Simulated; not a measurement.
**Tl3Ga: a listed cell, distorted in several ways**

A set of self-consistent runs on Tl3Ga under distortions that keep the symmetry, other functionals, to map its energy surface near the listed cell.

Program: an electronic-structure code. Level of theory: DFT PBEsol, scalar-relativistic, plane waves, PAW. These are calculated values, not measurements.

1 further run of the same task is left out (it didn't finish).

## Step 1: The structure to begin with

The structure is cubic, space group Fm-3m (No. 225). Conventional cell: a = 7.755 Å, b = 7.755 Å, c = 7.755 Å, α = 90.00°, β = 90.00°, γ = 90.00°. Tl (site symmetry -43m) has 4 Tl at 3.36 Å and 4 Ga at 3.36 Å as nearest neighbours. Tl (site symmetry m-3m) is surrounded by 8 Tl at 3.36 Å. Around Ga (site symmetry m-3m) lie 8 Tl at 3.36 Å.

As a file:

```cif
data_structure
_symmetry_space_group_name_H-M 'Fm-3m'
_symmetry_Int_Tables_number 225
_cell_length_a 7.7548
_cell_length_b 7.7548
_cell_length_c 7.7548
_cell_angle_alpha 90.000
_cell_angle_beta 90.000
_cell_angle_gamma 90.000
_cell_volume 466.35
loop_
_atom_site_label
_atom_site_type_symbol
_atom_site_symmetry_multiplicity
_atom_site_Wyckoff_symbol
_atom_site_fract_x
_atom_site_fract_y
_atom_site_fract_z
_atom_site_occupancy
Tl1 Tl 8 c 0.25000 0.75000 0.75000 1
Tl2 Tl 4 b 0.50000 0.00000 0.00000 1
Ga1 Ga 4 a 0.00000 0.00000 0.00000 1
```

The structure comes from the Materials Project (structure only).

## Step 2: A distortion that keeps the symmetry

Against the listed cell: strain xx, yy, zz, yz, xz, xy = -2.3, -2.3, -2.3, +0.0, +0.0, +0.0 %.

input.yaml reads:

```yaml
crystal:
  lattice:
    - [0.0, 3.7891803547, 3.7891803547]
    - [3.7891803547, 0.0, 3.7891803547]
    - [3.7891803547, 3.7891803547, 0.0]
  atoms:
    - { symbol: Tl, position: [0.25, 0.25, 0.25] }
    - { symbol: Tl, position: [0.75, 0.75, 0.75] }
    - { symbol: Tl, position: [0.5, 0.5, 0.5] }
    - { symbol: Ga, position: [0.0, 0.0, 0.0] }
basis:
  ecutwfc: 420
kpoints:
  mp_grid: { grid: [10, 10, 10] }
hamiltonian:
  xc: pbesol
scf:
  occupations: { method: gaussian, width: 0.1 }
output:
  forces: true
  stress: true
  eigenvalues: true
```

Started as:

```sh
dft run input.yaml --threads 1 --pin off --max-ram 1331MiB --backend cpu --events-out ev --progress --plain --runs-dir out
```

The program printed (excerpt; [...] marks lines left out):

```text
Warning: RAYON_NUM_THREADS=1 ignored (pool sized by the plan → 1); use --threads N
[...]
Pseudopotentials: kind: paw
Pseudopotential: Tl, paw, valence charge 13, recommended cutoff 420 eV (normal), Tl.paw
Pseudopotential: Ga, paw, valence charge 13, recommended cutoff 420 eV (normal), Ga.paw
Functional definition: PBEsol
[...]
Crystal: 4 atoms, lattice volume = 108.809 Å³
Basis set: ecut = 420 eV, 2109 PW (Γ), exchange–correlation on 72×72×72 points (8 copies of the dense FFT grid, shifted against one another)
Bands: 32, of which v1, the nominal top of the filled ones, is band 26 counted from 1 (25 counted from 0)
Symmetry: 48 space group operations
Space group: Fm-3m (ITA 225), of the structure as read, at distance tolerance 4.8e-5 Å
k-points: 47 of 1000
[...]
SCF iter   1: F=—  HF=-37629.929768 eV  |F-HF|=—  |Δ(HF+E_count)|=         —  Δρ=2.44e-3  dr2=7.95e-3  ethr=1.77e-3  ⟨swp⟩=5.9  Hψ=6299  notcnv=0
[...]
SCF iter   7: F=-37629.923142 eV  HF=-37629.923142 eV  |F-HF|=4.58e-10  |Δ(HF+E_count)|=   6.81e-8  Δρ=1.87e-6  dr2=3.70e-9  ethr=1.92e-10  ⟨swp⟩=7.0  Hψ=6621  notcnv=0
[...]
SCF converged after 7 iterations
Free energy (F): -37629.923142 eV
[...]
E sigma→0 (E₀):  -37629.919476 eV
Entropy (-TS):   -0.007331 eV (-1.833 meV/atom)
Fermi energy:    9.520498 eV
[...]
--- Forces (eV/Å), atoms counted from 1 ---
  atom   1  Tl     0.00000000     0.00000000    -0.00000000
  atom   2  Tl     0.00000000    -0.00000000    -0.00000000
  atom   3  Tl     0.00000000    -0.00000000     0.00000000
  atom   4  Ga    -0.00000000     0.00000000    -0.00000000
[...]
--- Stress (GPa, compression-positive) ---
       -1.342542       0.000000      -0.000000
        0.000000      -1.342542      -0.000000
        0.000000      -0.000000      -1.342542
  P = ⅓ Tr σ = -1.3425 GPa (-13.425 kbar)
--- Band table (eV; the first three rows and the last of 47) ---
[...]
```

Wall time 17 s (1 thread of an x86-64 CPU, shared host); peak memory 0.46 GiB.

## Step 3: Functional and cell changed: r2SCAN

The change: strain xx, yy, zz, yz, xz, xy = +2.3, +2.3, +2.3, +0.0, +0.0, +0.0 %.

input.yaml: that of step 2 with these lines changed.

```diff
@@ -2,5 +2,5 @@
   lattice:
-    - [0.0, 3.7891803547, 3.7891803547]
-    - [3.7891803547, 0.0, 3.7891803547]
-    - [3.7891803547, 3.7891803547, 0.0]
+    - [0.0, 3.9659893844, 3.9659893844]
+    - [3.9659893844, 0.0, 3.9659893844]
+    - [3.9659893844, 3.9659893844, 0.0]
   atoms:
@@ -11,3 +11,3 @@
 basis:
-  ecutwfc: 420
+  ecutwfc: 500
 kpoints:
@@ -15,3 +15,3 @@
 hamiltonian:
-  xc: pbesol
+  xc: r2scan
 scf:
```

Started as:

```sh
dft run input.yaml --threads 1 --pin off --max-ram 1331MiB --backend cpu --events-out ev --progress --plain --runs-dir out
```

The program printed (excerpt; [...] marks lines left out):

```text
Warning: RAYON_NUM_THREADS=1 ignored (pool sized by the plan → 1); use --threads N
[...]
[... 1 set-up line as earlier in the session ...]
Pseudopotential: Tl, paw, valence charge 13, recommended cutoff 500 eV (meta_gga), Tl.paw
Pseudopotential: Ga, paw, valence charge 13, recommended cutoff 500 eV (meta_gga), Ga.paw
Functional definition: r2SCAN
[...]
Crystal: 4 atoms, lattice volume = 124.763 Å³
Basis set: ecut = 500 eV, 3143 PW (Γ), exchange–correlation on 180×180×180 points (64 copies of the dense FFT grid, shifted against one another)
Bands: 32, of which v1, the nominal top of the filled ones, is band 26 counted from 1 (25 counted from 0)
[... 1 set-up line as earlier in the session ...]
Space group: Fm-3m (ITA 225), of the structure as read, at distance tolerance 5.0e-5 Å
k-points: 47 of 1000
[...]
SCF iter   1: F=—  HF=-38165.411187 eV  |F-HF|=—  |Δ(HF+E_count)|=         —  Δρ=7.85e-3  dr2=6.45e-2  dr2_τ=1.69e-2  ethr=1.77e-3  ⟨swp⟩=6.1  Hψ=6515  notcnv=0
[...]
SCF iter   8: F=-38165.391129 eV  HF=-38165.391129 eV  |F-HF|=2.02e-9  |Δ(HF+E_count)|=   1.60e-7  Δρ=2.25e-6  dr2=1.38e-8  dr2_τ=8.85e-10  ethr=1.92e-10  ⟨swp⟩=8.4  Hψ=6887  notcnv=0
[...]
SCF converged after 8 iterations
Free energy (F): -38165.391129 eV
[...]
E sigma→0 (E₀):  -38165.387506 eV
Entropy (-TS):   -0.007246 eV (-1.812 meV/atom)
Fermi energy:    7.974503 eV
[...]
--- Forces (eV/Å), atoms counted from 1 ---
  atom   1  Tl     0.00000000     0.00000000    -0.00000000
  atom   2  Tl    -0.00000000     0.00000000     0.00000000
  atom   3  Tl     0.00000000    -0.00000000     0.00000000
  atom   4  Ga    -0.00000000     0.00000000    -0.00000000
[...]
--- Stress (GPa, compression-positive) ---
       -3.235337       0.000000      -0.000000
        0.000000      -3.235337       0.000000
        0.000000       0.000000      -3.235337
  P = ⅓ Tr σ = -3.2353 GPa (-32.353 kbar)
--- Band table (eV; the first three rows and the last of 47) ---
[...]
```

Wall time 49 s (1 thread of an x86-64 CPU, shared host); peak memory 0.89 GiB.

## Step 4: A distortion that keeps the symmetry

The change: strain xx, yy, zz, yz, xz, xy = -1.5, -1.5, -1.5, +0.0, +0.0, +0.0 %.

input.yaml reads:

```yaml
crystal:
  lattice:
    - [0.0, 3.817524083, 3.817524083]
    - [3.817524083, 0.0, 3.817524083]
    - [3.817524083, 3.817524083, 0.0]
  atoms:
    - { symbol: Tl, position: [0.25, 0.25, 0.25] }
    - { symbol: Tl, position: [0.75, 0.75, 0.75] }
    - { symbol: Tl, position: [0.5, 0.5, 0.5] }
    - { symbol: Ga, position: [0.0, 0.0, 0.0] }
basis:
  ecutwfc: 420
kpoints:
  mp_grid: { grid: [10, 10, 10] }
hamiltonian:
  xc: pbesol
scf:
  occupations: { method: gaussian, width: 0.1 }
output:
  forces: true
  stress: true
  eigenvalues: true
  populations: true
```

Started as:

```sh
dft run input.yaml --threads 1 --pin off --max-ram 1331MiB --backend cpu --events-out ev --progress --plain --runs-dir out
```

The program printed (excerpt; [...] marks lines left out):

```text
Warning: RAYON_NUM_THREADS=1 ignored (pool sized by the plan → 1); use --threads N
[...]
[... 4 set-up lines as earlier in the session ...]
[...]
Crystal: 4 atoms, lattice volume = 111.269 Å³
Basis set: ecut = 420 eV, 2109 PW (Γ), exchange–correlation on 80×80×80 points (8 copies of the dense FFT grid, shifted against one another)
Bands: 32, of which v1, the nominal top of the filled ones, is band 26 counted from 1 (25 counted from 0)
[... 2 set-up lines as earlier in the session ...]
k-points: 47 of 1000
[...]
SCF iter   1: F=—  HF=-37629.903152 eV  |F-HF|=—  |Δ(HF+E_count)|=         —  Δρ=2.37e-3  dr2=7.63e-3  ethr=1.77e-3  ⟨swp⟩=6.0  Hψ=6336  notcnv=0
[...]
SCF converged after 7 iterations
Free energy (F): -37629.897047 eV
[...]
E sigma→0 (E₀):  -37629.893439 eV
Entropy (-TS):   -0.007217 eV (-1.804 meV/atom)
Fermi energy:    9.224342 eV
[...]
--- Forces (eV/Å), atoms counted from 1 ---
  atom   1  Tl     0.00000000    -0.00000000     0.00000000
  atom   2  Tl     0.00000000    -0.00000000     0.00000000
  atom   3  Tl     0.00000000    -0.00000000    -0.00000000
  atom   4  Ga    -0.00000000     0.00000000     0.00000000
[...]
--- Stress (GPa, compression-positive) ---
       -2.041242      -0.000000      -0.000000
       -0.000000      -2.041242       0.000000
        0.000000      -0.000000      -2.041242
  P = ⅓ Tr σ = -2.0412 GPa (-20.412 kbar)
--- Band table (eV; the first three rows and the last of 47) ---
[...]
--- Löwdin populations: 4 sites ---
  site symbol       q [e]
     0     Tl     12.9678
     1     Tl     12.9678
     2     Tl     12.9753
     3     Ga     13.0168
  spilling = 0.001390 (of n_electrons = 52.000000)
```

Run time: 22 s. Hardware: 1 thread of an x86-64 CPU, shared host; peak memory 0.46 GiB.

Per atom:

```
atom  Löwdin electrons
 Tl1             12.97
 Tl2             12.97
 Tl3             12.98
 Ga4             13.02
```

## Step 5: A distortion that keeps the symmetry

The change: strain xx, yy, zz, yz, xz, xy = -0.5, -0.5, -0.5, +0.0, +0.0, +0.0 %.

input.yaml: that of step 4 with these lines changed.

```diff
@@ -2,5 +2,5 @@
   lattice:
-    - [0.0, 3.817524083, 3.817524083]
-    - [3.817524083, 0.0, 3.817524083]
-    - [3.817524083, 3.817524083, 0.0]
+    - [0.0, 3.858430558, 3.858430558]
+    - [3.858430558, 0.0, 3.858430558]
+    - [3.858430558, 3.858430558, 0.0]
   atoms:
@@ -22,2 +22 @@
   eigenvalues: true
-  populations: true
```

Started as:

```sh
dft run input.yaml --threads 1 --pin off --max-ram 1331MiB --backend cpu --events-out ev --progress --plain --runs-dir out
```

The program printed (excerpt; [...] marks lines left out):

```text
Warning: RAYON_NUM_THREADS=1 ignored (pool sized by the plan → 1); use --threads N
[...]
[... 4 set-up lines as earlier in the session ...]
[...]
Crystal: 4 atoms, lattice volume = 114.885 Å³
Basis set: ecut = 420 eV, 2229 PW (Γ), exchange–correlation on 80×80×80 points (8 copies of the dense FFT grid, shifted against one another)
Bands: 32, of which v1, the nominal top of the filled ones, is band 26 counted from 1 (25 counted from 0)
[... 1 set-up line as earlier in the session ...]
Space group: Fm-3m (ITA 225), of the structure as read, at distance tolerance 4.9e-5 Å
k-points: 47 of 1000
[...]
SCF iter   1: F=—  HF=-37629.847590 eV  |F-HF|=—  |Δ(HF+E_count)|=         —  Δρ=2.29e-3  dr2=7.30e-3  ethr=1.77e-3  ⟨swp⟩=6.0  Hψ=6281  notcnv=0
[...]
SCF iter   6: F=-37629.840971 eV  HF=-37629.840971 eV  |F-HF|=9.90e-8  |Δ(HF+E_count)|=   2.77e-8  Δρ=9.91e-6  dr2=6.87e-8  ethr=1.92e-10  ⟨swp⟩=7.0  Hψ=7052  notcnv=0
[...]
SCF converged after 6 iterations
Free energy (F): -37629.840971 eV
[...]
E sigma→0 (E₀):  -37629.837426 eV
Entropy (-TS):   -0.007090 eV (-1.772 meV/atom)
Fermi energy:    8.814286 eV
[...]
--- Forces (eV/Å), atoms counted from 1 ---
  atom   1  Tl    -0.00000000    -0.00000000     0.00000000
  atom   2  Tl    -0.00000000    -0.00000000     0.00000000
  atom   3  Tl     0.00000000    -0.00000000     0.00000000
  atom   4  Ga    -0.00000000    -0.00000000    -0.00000000
[...]
--- Stress (GPa, compression-positive) ---
       -2.897835       0.000000       0.000000
        0.000000      -2.897835      -0.000000
       -0.000000       0.000000      -2.897835
  P = ⅓ Tr σ = -2.8978 GPa (-28.978 kbar)
--- Band table (eV; the first three rows and the last of 47) ---
[...]
```

Wall time 18 s (1 thread of an x86-64 CPU, shared host); peak memory 0.47 GiB.

## Step 6: Changing settings: occupations.method fermi_dirac, occupations.width 0.001

input.yaml: that of step 5 with these lines changed.

```diff
@@ -17,6 +17,6 @@
 scf:
-  occupations: { method: gaussian, width: 0.1 }
+  occupations: { method: fermi_dirac, width: 0.001 }
 output:
   forces: true
+  eigenvalues: true
   stress: true
-  eigenvalues: true
```

Started as:

```sh
dft run input.yaml --threads 1 --pin off --max-ram 1331MiB --backend cpu --events-out ev --progress --plain --runs-dir out
```

The program printed (excerpt; [...] marks lines left out):

```text
Warning: RAYON_NUM_THREADS=1 ignored (pool sized by the plan → 1); use --threads N
[...]
[... 4 set-up lines as earlier in the session ...]
[...]
Crystal: 4 atoms, lattice volume = 114.885 Å³
Basis set: ecut = 420 eV, 2229 PW (Γ), exchange–correlation on 80×80×80 points (8 copies of the dense FFT grid, shifted against one another)
Bands: 32, of which v1, the nominal top of the filled ones, is band 26 counted from 1 (25 counted from 0)
[... 2 set-up lines as earlier in the session ...]
k-points: 47 of 1000
[...]
SCF iter   1: F=—  HF=-37629.841594 eV  |F-HF|=—  |Δ(HF+E_count)|=         —  Δρ=2.30e-3  dr2=7.24e-3  ethr=1.77e-3  ⟨swp⟩=6.4  Hψ=6230  notcnv=0
[...]
SCF iter   6: F=-37629.836039 eV  HF=-37629.836039 eV  |F-HF|=1.04e-7  |Δ(HF+E_count)|=   4.77e-8  Δρ=9.69e-6  dr2=7.01e-8  ethr=1.92e-10  ⟨swp⟩=7.3  Hψ=6918  notcnv=0
[...]
SCF converged after 6 iterations
Free energy (F): -37629.836039 eV
[...]
E sigma→0 (E₀):  -37629.836007 eV
Entropy (-TS):   -0.000064 eV (-0.016 meV/atom)
Fermi energy:    8.783783 eV
[...]
--- Forces (eV/Å), atoms counted from 1 ---
  atom   1  Tl     0.00000000     0.00000000     0.00000000
  atom   2  Tl     0.00000000     0.00000000     0.00000000
  atom   3  Tl     0.00000000     0.00000000     0.00000000
  atom   4  Ga    -0.00000000    -0.00000000     0.00000000
[...]
--- Stress (GPa, compression-positive) ---
       -2.870196      -0.000000       0.000000
       -0.000000      -2.870196      -0.000000
       -0.000000       0.000000      -2.870196
  P = ⅓ Tr σ = -2.8702 GPa (-28.702 kbar)
--- Band table (eV; the first three rows and the last of 47) ---
[...]
```

It took 18 s on 1 thread of an x86-64 CPU, shared host; peak memory 0.47 GiB.

```
    run     ending        energy change  pressure (GPa)  gap (eV)  force (eV/Å)  cycles  time
 step 5  converged                    0            -2.9      0.00          0.00       6  18 s
variant  converged  +0.4 meV/atom (σ→0)            -2.9      0.00          0.00       6  18 s
```

Changing the smearing leaves the energy as it was (+0.4 meV/atom).

## Step 7: Results

```
step                                  case  energy (meV/atom)  pressure (GPa)  largest force (eV/Å)  gap on the mesh (eV)
   2  a distortion that keeps the symmetry               +0.0            -1.3                  0.00                  0.00
   3   functional and cell changed: r2SCAN                n/a            -3.2                  0.00                  0.00
   4  a distortion that keeps the symmetry               +6.5            -2.0                  0.00                  0.00
   5  a distortion that keeps the symmetry              +20.5            -2.9                  0.00                  0.00
```

Energies are counted from step 2, with the smearing taken to zero. Other atoms or functionals have another zero of energy (n/a). A gap of 0.00 means none on the mesh at this level.

What this shows: The distorted cells of the listed formula and level show no gap on the mesh. Spin-orbit coupling is left out for Tl.
